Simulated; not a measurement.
# Cd2SeS: a closer look at a trial structure, part 3 of 3

Aim: for this structure of Cd2SeS, see whether it has a gap, which orbitals make up the states near it and how charge is shared, tighten the relaxation, test it by its phonons and locate the band edges and the effective masses.

DFT PBE, scalar-relativistic, plane waves, PAW. The steps go on from the part before.

### Step 7. Phonons on a q mesh

File input.yaml:

```yaml
crystal:
  lattice:
    - [4.2849540096, 0.0, 0.0]
    - [0.0, 4.2849540096, 0.0]
    - [0.0, 0.0, 6.0618917027]
  atoms:
    - { symbol: Cd, position: [0.5, 0.0, 0.7620224185] }
    - { symbol: Cd, position: [0.0, 0.5, 0.2379775815] }
    - { symbol: Se, position: [0.0, 0.0, 0.5] }
    - { symbol: S, position: [0.5, 0.5, 0.0] }
basis:
  ecutwfc: 420
kpoints:
  mp_grid: { grid: [8, 8, 6] }
hamiltonian:
  xc: pbe
scf:
  occupations: { method: fixed }
output:
  eigenvalues: true
phonons:
  method: dfpt
  dielectric: true
  rigid_motions: translations
  eigenvectors: true
  qmesh: [2, 2, 1]
  temperatures: { t_max: 1000, t_step: 100 }
  qpath:
    path:
      - [[0.0, 0.0, 0.0], [0.0, 0.5, 0.0], [0.5, 0.5, 0.0], [0.0, 0.0, 0.0], [0.0, 0.0, 0.5], [0.0, 0.5, 0.5], [0.5, 0.5, 0.5], [0.0, 0.0, 0.5]]
      - [[0.0, 0.5, 0.0], [0.0, 0.5, 0.5]]
      - [[0.5, 0.5, 0.0], [0.5, 0.5, 0.5]]
    npoints: 8
```

Started as:

```console
$ dft run input.yaml --threads 1 --pin off --max-ram 2560MiB --backend cpu --events-out ev --progress --plain --runs-dir out
```

Standard output:

```text
Warning: phonons: the dynamical matrix that this run interpolates holds no multipole term above the dipole-dipole one, and a site of this crystal is no centre of inversion, so its interpolated transverse optical and acoustic branches and sound speeds can stay off near Gamma, and the density of states and the thermodynamics with them. What a run solves at a wave vector of phonons.qpoints, Gamma apart, where the deck admits one, is free of this, and under fd what a larger phonons.supercell samples
Warning: RAYON_NUM_THREADS=1 ignored (pool sized by the plan → 1); use --threads N
Engine: dft, aarch64-unknown-linux-gnu
Pseudopotentials: kind: paw
Pseudopotential: Cd, paw, valence charge 20, recommended cutoff 420 eV (normal), Cd.paw
Pseudopotential: Se, paw, valence charge 16, recommended cutoff 420 eV (normal), Se.paw
Pseudopotential: S, paw, valence charge 6, recommended cutoff 420 eV (normal), S.paw
Functional definition: PBE
  parameter kappa = 0.804
  parameter beta = 0.06672455060314922
  exchange = pbe_x(kappa = kappa, mu = beta*pi^2/3)
  correlation = pbe_c(beta = beta)
Crystal: 4 atoms, lattice volume = 111.301 Å³
Basis set: ecut = 420 eV, 2173 PW (Γ), exchange–correlation on 60×60×90 points (8 copies of the dense FFT grid, shifted against one another)
Bands: 38, of which v1, the nominal top of the filled ones, is band 31 counted from 1 (30 counted from 0)
Symmetry: 8 space group operations
k-points: 196 of 384 (irreducible under 1 space group operation, time reversal used)
Non-local potential: Cd, projectors of the file, l = 0: 3, l = 1: 2, l = 2: 2, l = 3: 1
Non-local potential: Se, projectors of the file, l = 0: 2, l = 1: 2, l = 2: 3, l = 3: 1
Non-local potential: S, projectors of the file, l = 0: 2, l = 1: 2, l = 2: 2
PAW form: soft (Blöchl's): semilocal exchange-correlation on the pseudo side does not see the compensation charge
PAW one-centre angular grid: Cd, 590 points (default); XC on 64 Gauss nodes
PAW one-centre angular grid: Se, 590 points (default); XC on 64 Gauss nodes
PAW one-centre angular grid: S, 110 points (default); XC on 64 Gauss nodes
Initial density: superposition of atomic densities (neutral atoms: chi_scale 0, normalization atom), corrected by the library's trained network
Initial wavefunctions: pseudopotential atomic-orbital guess
Functional: x = pbe(κ = 0.804, μ = 0.2195149727645171), c = pbe(β = 0.06672455060314922)
SCF iter   1: F=—  HF=-22882.599751 eV  |F-HF|=—  |Δ(HF+E_count)|=         —  Δρ=8.67e-4  dr2=1.68e-3  ethr=1.77e-3  ⟨swp⟩=5.0  Hψ=23742  notcnv=0  defer=958
preconditioner: auto → Resta (q_TF=auto, 2.475 Å⁻¹)  ε∞=4.2  [insulator: Δε(μ)=0.696 eV  Ē_g=11.716 eV  n_scr=28 (ndim 8)  ℏωp=21.1 eV  f_vac=0.184  ε∞_Penn≈4.2]
SCF iter   2: F=—  HF=-22882.600806 eV  |F-HF|=—  |Δ(HF+E_count)|=   1.06e-3  Δρ=4.56e-4  dr2=4.13e-4  ethr=2.71e-6  ⟨swp⟩=2.0  Hψ=12946  notcnv=0  defer=980
SCF iter   3: F=—  HF=-22882.600856 eV  |F-HF|=—  |Δ(HF+E_count)|=   4.99e-5  Δρ=1.74e-4  dr2=3.70e-5  ethr=6.67e-7  ⟨swp⟩=2.0  Hψ=11855  notcnv=0  defer=979
SCF iter   4: F=—  HF=-22882.600879 eV  |F-HF|=—  |Δ(HF+E_count)|=   2.30e-5  Δρ=8.64e-5  dr2=1.04e-5  ethr=5.97e-8  ⟨swp⟩=2.0  Hψ=11482  notcnv=0  defer=650
SCF iter   5: F=—  HF=-22882.600895 eV  |F-HF|=—  |Δ(HF+E_count)|=   1.59e-5  Δρ=3.26e-5  dr2=1.71e-6  ethr=1.68e-8  ⟨swp⟩=2.0  Hψ=10491  notcnv=0  defer=565
SCF iter   6: F=—  HF=-22882.600919 eV  |F-HF|=—  |Δ(HF+E_count)|=   2.47e-5  Δρ=1.09e-5  dr2=1.28e-7  ethr=2.77e-9  ⟨swp⟩=2.0  Hψ=11472  notcnv=0  defer=484
SCF iter   7: F=—  HF=-22882.600920 eV  |F-HF|=—  |Δ(HF+E_count)|=   1.85e-7  Δρ=5.11e-6  dr2=2.84e-8  ethr=2.06e-10  ⟨swp⟩=2.0  Hψ=11472  notcnv=0  defer=484
SCF iter   8: F=—  HF=-22882.600920 eV  |F-HF|=—  |Δ(HF+E_count)|=   2.27e-8  Δρ=1.19e-6  dr2=2.25e-9  ethr=4.59e-11  ⟨swp⟩=2.0  Hψ=11472  notcnv=0  defer=484
SCF iter   9: F=—  HF=-22882.600920 eV  |F-HF|=—  |Δ(HF+E_count)|=   1.91e-9  Δρ=4.32e-7  dr2=3.41e-10  ethr=3.62e-12  ⟨swp⟩=2.0  Hψ=10409  notcnv=0  defer=484
SCF iter  10: F=-22882.600920 eV  HF=-22882.600920 eV  |F-HF|=4.00e-11  |Δ(HF+E_count)|=  3.86e-10  Δρ=1.09e-7  dr2=2.24e-11  ethr=1.00e-12  ⟨swp⟩=11.5  Hψ=43583  notcnv=0
SCF 1 converged in 10 iterations: F = -22882.600920 eV  dr2 = 2.24e-11
DFPT response loops at Γ: preconditioner auto → none (the input reference at scf.mixing.eps_inf says where Resta's filter doesn't serve); β = 0.50; Broyden in place of MSR1
the response loops of the zone centre start from zero, take more passes and end by a threshold: the memory limit or budget leaves too little room for the subspace of the ground state's own states beside the solves, or none could be made (phonons.method)
```

Wall time 43 min (1 thread of Arm Neoverse N1, shared host).

The run hit its time limit, so its numbers aren't used.

### Step 8. Linear response at Γ

Changes to input.yaml since step 7:

```diff
@@ -25,9 +25 @@
   eigenvectors: true
-  qmesh: [2, 2, 1]
-  temperatures: { t_max: 1000, t_step: 100 }
-  qpath:
-    path:
-      - [[0.0, 0.0, 0.0], [0.0, 0.5, 0.0], [0.5, 0.5, 0.0], [0.0, 0.0, 0.0], [0.0, 0.0, 0.5], [0.0, 0.5, 0.5], [0.5, 0.5, 0.5], [0.0, 0.0, 0.5]]
-      - [[0.0, 0.5, 0.0], [0.0, 0.5, 0.5]]
-      - [[0.5, 0.5, 0.0], [0.5, 0.5, 0.5]]
-    npoints: 8
```

Started as:

```console
$ dft run input.yaml --threads 1 --pin off --max-ram 2560MiB --backend cpu --events-out ev --progress --plain --runs-dir out
```

Standard output:

```text
Warning: RAYON_NUM_THREADS=1 ignored (pool sized by the plan → 1); use --threads N
[... 10 set-up lines as earlier in the session ...]
Crystal: 4 atoms, lattice volume = 111.301 Å³
Basis set: ecut = 420 eV, 2173 PW (Γ), exchange–correlation on 60×60×90 points (8 copies of the dense FFT grid, shifted against one another)
Bands: 38, of which v1, the nominal top of the filled ones, is band 31 counted from 1 (30 counted from 0)
[... 1 set-up line as earlier in the session ...]
k-points: 196 of 384 (irreducible under 1 space group operation, time reversal used)
[... 10 set-up lines as earlier in the session ...]
SCF iter   1: F=—  HF=-22882.599751 eV  |F-HF|=—  |Δ(HF+E_count)|=         —  Δρ=8.67e-4  dr2=1.68e-3  ethr=1.77e-3  ⟨swp⟩=5.0  Hψ=23742  notcnv=0  defer=958
preconditioner: auto → Resta (q_TF=auto, 2.475 Å⁻¹)  ε∞=4.2  [insulator: Δε(μ)=0.696 eV  Ē_g=11.716 eV  n_scr=28 (ndim 8)  ℏωp=21.1 eV  f_vac=0.184  ε∞_Penn≈4.2]
SCF iter   2: F=—  HF=-22882.600806 eV  |F-HF|=—  |Δ(HF+E_count)|=   1.06e-3  Δρ=4.56e-4  dr2=4.13e-4  ethr=2.71e-6  ⟨swp⟩=2.0  Hψ=12946  notcnv=0  defer=980
SCF iter   3: F=—  HF=-22882.600856 eV  |F-HF|=—  |Δ(HF+E_count)|=   4.99e-5  Δρ=1.74e-4  dr2=3.70e-5  ethr=6.67e-7  ⟨swp⟩=2.0  Hψ=11855  notcnv=0  defer=979
SCF iter   4: F=—  HF=-22882.600879 eV  |F-HF|=—  |Δ(HF+E_count)|=   2.30e-5  Δρ=8.64e-5  dr2=1.04e-5  ethr=5.97e-8  ⟨swp⟩=2.0  Hψ=11482  notcnv=0  defer=650
SCF iter   5: F=—  HF=-22882.600895 eV  |F-HF|=—  |Δ(HF+E_count)|=   1.59e-5  Δρ=3.26e-5  dr2=1.71e-6  ethr=1.68e-8  ⟨swp⟩=2.0  Hψ=10491  notcnv=0  defer=565
SCF iter   6: F=—  HF=-22882.600919 eV  |F-HF|=—  |Δ(HF+E_count)|=   2.47e-5  Δρ=1.09e-5  dr2=1.28e-7  ethr=2.77e-9  ⟨swp⟩=2.0  Hψ=11472  notcnv=0  defer=484
SCF iter   7: F=—  HF=-22882.600920 eV  |F-HF|=—  |Δ(HF+E_count)|=   1.85e-7  Δρ=5.11e-6  dr2=2.84e-8  ethr=2.06e-10  ⟨swp⟩=2.0  Hψ=11472  notcnv=0  defer=484
SCF iter   8: F=—  HF=-22882.600920 eV  |F-HF|=—  |Δ(HF+E_count)|=   2.27e-8  Δρ=1.19e-6  dr2=2.25e-9  ethr=4.59e-11  ⟨swp⟩=2.0  Hψ=11472  notcnv=0  defer=484
SCF iter   9: F=—  HF=-22882.600920 eV  |F-HF|=—  |Δ(HF+E_count)|=   1.91e-9  Δρ=4.32e-7  dr2=3.41e-10  ethr=3.62e-12  ⟨swp⟩=2.0  Hψ=10409  notcnv=0  defer=484
SCF iter  10: F=-22882.600920 eV  HF=-22882.600920 eV  |F-HF|=4.00e-11  |Δ(HF+E_count)|=  3.86e-10  Δρ=1.09e-7  dr2=2.24e-11  ethr=1.00e-12  ⟨swp⟩=11.5  Hψ=43583  notcnv=0
SCF 1 converged in 10 iterations: F = -22882.600920 eV  dr2 = 2.24e-11
DFPT response loops at Γ: preconditioner auto → none (the input reference at scf.mixing.eps_inf says where Resta's filter doesn't serve); β = 0.50; Broyden in place of MSR1
the response loops of the zone centre start from zero, take more passes and end by a threshold: the memory limit or budget leaves too little room for the subspace of the ground state's own states beside the solves, or none could be made (phonons.method)
Step cancelled. What follows is not a result of the run: it is the report of the last solve that finished, which converged after 10 SCF iterations.
Free energy (F): -22882.600920 eV
Harris-Foulkes:  -22882.600920 eV  (|F-HF|=4.00e-11)
Internal energy: -22882.600920 eV  (E = F + TS)
E sigma→0 (E₀):  -22882.600920 eV
Fermi energy:    6.545108 eV
--- Per-component energies (eV) ---
  E_band       = -1433.096429
  E_kinetic    = 1233.568760
  E_local      = -10703.651174  (includes V_loc(G=0)·N_el)
  E_nonlocal   = -500.003412
  E_hartree    = 5015.864573
  E_xc         = -553.903794
  E_vxc        = -627.621031  (∫ρ·V_xc dr)
  E_paw        = -10678.744910  (= ΣΔE_a)
  E_vpaw       = -867.118024  (= ΣTr[D̂ρ^β])
  E_aug_tail   = -0.000574  (compensation charges beyond the density's cutoff)
  E_ewald      = -6695.730388
  E_smearing   = -0.000000  (= −TS)
  E_closure    = 0.000000  (closes the sum)
  Σ components = -22882.600920   (vs F -22882.600920, Δ=0.00e0)
--- Band table (eV; the first three rows and the last of 196) ---
  k-point 0: bands = ["-94.8739", "-94.8739", "-55.9550", "-55.9550", "-55.9444", "-55.9441", "-55.9325", "-55.9325", "-39.8843", "-39.8837", "-39.8837", "-39.8724", "-39.8695", "-5.6822", "-5.2111", "-1.1572", "-1.1572", "-1.1551", "-0.9711", "-0.8950", "-0.8950", "-0.7935", "-0.7929", "-0.7291", "-0.4311", "2.7223", "4.7839", "4.7839", "6.4972", "6.5451", "6.5451", "7.2549", "9.9546", "10.4885", "12.7498", "12.7498", "12.7557", "15.4355"]
  k-point 1: bands = ["-94.8739", "-94.8739", "-55.9550", "-55.9550", "-55.9444", "-55.9441", "-55.9325", "-55.9325", "-39.8843", "-39.8837", "-39.8837", "-39.8724", "-39.8695", "-5.6513", "-5.2412", "-1.1423", "-1.1423", "-1.1367", "-0.9655", "-0.9146", "-0.9146", "-0.7994", "-0.7891", "-0.7329", "-0.5137", "2.9244", "4.8743", "4.8743", "5.8299", "6.4119", "6.4119", "7.9781", "10.0483", "10.5145", "12.4122", "12.9484", "12.9484", "15.0980"]
  k-point 2: bands = ["-94.8739", "-94.8739", "-55.9550", "-55.9550", "-55.9444", "-55.9442", "-55.9325", "-55.9325", "-39.8843", "-39.8837", "-39.8837", "-39.8724", "-39.8695", "-5.5677", "-5.3232", "-1.1010", "-1.1010", "-1.0801", "-0.9652", "-0.9652", "-0.9583", "-0.8141", "-0.7793", "-0.7428", "-0.6794", "3.4464", "4.9613", "5.1161", "5.1161", "6.0889", "6.0889", "8.9673", "10.1807", "10.6163", "11.7278", "13.4894", "13.4894", "14.5873"]
  k-point 195: bands = ["-94.8739", "-94.8739", "-55.9552", "-55.9551", "-55.9443", "-55.9443", "-55.9327", "-55.9326", "-39.8843", "-39.8837", "-39.8837", "-39.8723", "-39.8696", "-5.2416", "-5.1827", "-0.9990", "-0.9746", "-0.9746", "-0.9336", "-0.8232", "-0.8232", "-0.7841", "-0.7841", "-0.3327", "-0.2913", "2.7986", "2.7986", "4.4070", "4.4916", "4.4916", "4.5658", "11.4764", "11.4764", "11.7917", "11.8729", "13.1810", "13.3266", "14.3560"]
End of that report.
Error: SIGTERM received: cancelled by the caller after 2 completed zone-centre DFPT responses
```

Run time: 14 min. Hardware: 1 thread of Arm Neoverse N1, shared host.

The run hit its time limit, so its numbers aren't used.

### Step 9. Seeking the band edges over the whole zone

File input.yaml:

```yaml
crystal:
  lattice:
    - [4.2890492986, 0.0, 0.0]
    - [0.0, 4.2890492986, 0.0]
    - [0.0, 0.0, 6.0505553298]
  atoms:
    - { symbol: Cd, position: [0.5, 0.0, 0.7620160912] }
    - { symbol: Cd, position: [0.0, 0.5, 0.2379839088] }
    - { symbol: Se, position: [0.0, 0.0, 0.5] }
    - { symbol: S, position: [0.5, 0.5, 0.0] }
basis:
  ecutwfc: 420
kpoints:
  mp_grid: { grid: [8, 8, 6] }
  band_path: { path: [VBM, CBM], npoints: 2 }
hamiltonian:
  xc: pbe
scf:
  occupations: { method: gaussian, width: 0.02 }
output:
  forces: false
  stress: false
  eigenvalues: true
checkpoint:
  read: start.run
  write: ck
  compress: false
  write_wavefunctions: false
  write_every: 100000
```

Started as:

```console
$ dft run input.yaml --threads 1 --pin off --max-ram 2560MiB --backend cpu --events-out ev --progress --plain --runs-dir out
```

Standard output, cut to the lines that bear on the results:

```text
[...]
SCF converged after 2 iterations
Free energy (F): -22882.600963 eV
[...]
E sigma→0 (E₀):  -22882.600963 eV
Fermi energy:    6.898058 eV
[...]
--- Band table (eV; the first three rows and the last of 60) ---
[...]
```

It took 79 s on 1 thread of Arm Neoverse N1, shared host; peak memory 0.43 GiB.

start.run is the saved state of the run that this one goes on from.

### Step 10. Eigenvalues a small step from each edge

Changes to input.yaml since step 9:

```diff
@@ -14,3 +14,2 @@
   mp_grid: { grid: [8, 8, 6] }
-  band_path: { path: [VBM, CBM], npoints: 2 }
 hamiltonian:
@@ -23,2 +22,35 @@
   eigenvalues: true
+  eigenstates:
+    kpoints:
+      - [0.0, 0.0, 0.0]
+      - [0.013652468, 0.0, 0.0]
+      - [-0.013652468, 0.0, 0.0]
+      - [0.0, 0.013652468, 0.0]
+      - [0.0, -0.013652468, 0.0]
+      - [0.0, 0.0, 0.019259516]
+      - [0.0, 0.0, -0.019259516]
+      - [0.009653753, 0.009653753, 0.0]
+      - [-0.009653753, -0.009653753, 0.0]
+      - [0.009653753, 0.0, 0.013618534]
+      - [-0.009653753, 0.0, -0.013618534]
+      - [0.0, 0.009653753, 0.013618534]
+      - [0.0, -0.009653753, -0.013618534]
+      - [0.007882256, 0.007882256, 0.011119487]
+      - [-0.007882256, -0.007882256, -0.011119487]
+      - [0.0, 0.0, 0.0]
+      - [0.013652468, 0.0, 0.0]
+      - [-0.013652468, 0.0, 0.0]
+      - [0.0, 0.013652468, 0.0]
+      - [0.0, -0.013652468, 0.0]
+      - [0.0, 0.0, 0.019259516]
+      - [0.0, 0.0, -0.019259516]
+      - [0.009653753, 0.009653753, 0.0]
+      - [-0.009653753, -0.009653753, 0.0]
+      - [0.009653753, 0.0, 0.013618534]
+      - [-0.009653753, 0.0, -0.013618534]
+      - [0.0, 0.009653753, 0.013618534]
+      - [0.0, -0.009653753, -0.013618534]
+      - [0.007882256, 0.007882256, 0.011119487]
+      - [-0.007882256, -0.007882256, -0.011119487]
+    e_range: [-2.21308, 2.21308]
 checkpoint:
```

Started as:

```console
$ dft run input.yaml --threads 1 --pin off --max-ram 2560MiB --backend cpu --events-out ev --progress --plain --runs-dir out
```

Standard output, cut to the lines that bear on the results:

```text
[...]
NSCF: frozen V_eff on 30 k-points
SCF converged after 2 iterations
Free energy (F): -22882.600963 eV
[...]
E sigma→0 (E₀):  -22882.600963 eV
Fermi energy:    6.898058 eV
[...]
--- Band table (eV; the first three rows and the last of 60) ---
[...]
```

Wall time 46 s (1 thread of Arm Neoverse N1, shared host); peak memory 0.43 GiB.

The search puts the valence top at k = (0.000, 0.000, 0.000) and the conduction bottom at (0.000, 0.000, 0.000), 0.71 eV apart.

Effective masses from the curvature, by central differences over 0.02 1/Å, in electron masses along Cartesian directions (n/a: flat, of the wrong sign, or not an extremum):

```csv
carrier,band,x,y,z,[110],[101],[011],[111]
hole,31,3.70,3.70,0.81,0.76,1.33,1.33,0.78
hole,30,0.08,0.08,0.81,0.09,0.18,0.18,0.15
electron,32,0.08,0.08,0.08,0.08,0.08,0.08,0.08
```

Spin-orbit coupling is left out. With atoms this heavy it can split or remix the bands at the edges, so these masses can change.

### Step 11. Results

This closing draws on all 3 parts.

| quantity | value |
| --- | --- |
| gap | 0.71 eV, direct on the path |
| Bader charges | Cd +0.79, Se -0.73, S -0.85 e |
| gap over the zone | 0.71 eV, direct |
| valence top, conduction bottom (fractional k) | (0.000, 0.000, 0.000), (0.000, 0.000, 0.000) |
| hole masses | 0.08 to 3.70 m0 along the directions sampled |
| electron masses | 0.08 to 0.08 m0 along the directions sampled |

**Reading.** It has a gap of 0.71 eV, with the valence top at Γ and the conduction bottom at Γ on the path. Of the projected weight, the top eV of the valence band is Se 4p (62 %) and S 3p (31 %), and the lowest eV of the conduction band Cd 5s (57 %) and Se 4p (13 %). Bader charges of up to 0.9 e point to polar bonding. Electron masses come out at 0.08 and hole masses at 0.08 to 3.70 m0. These cover the sampled directions only.
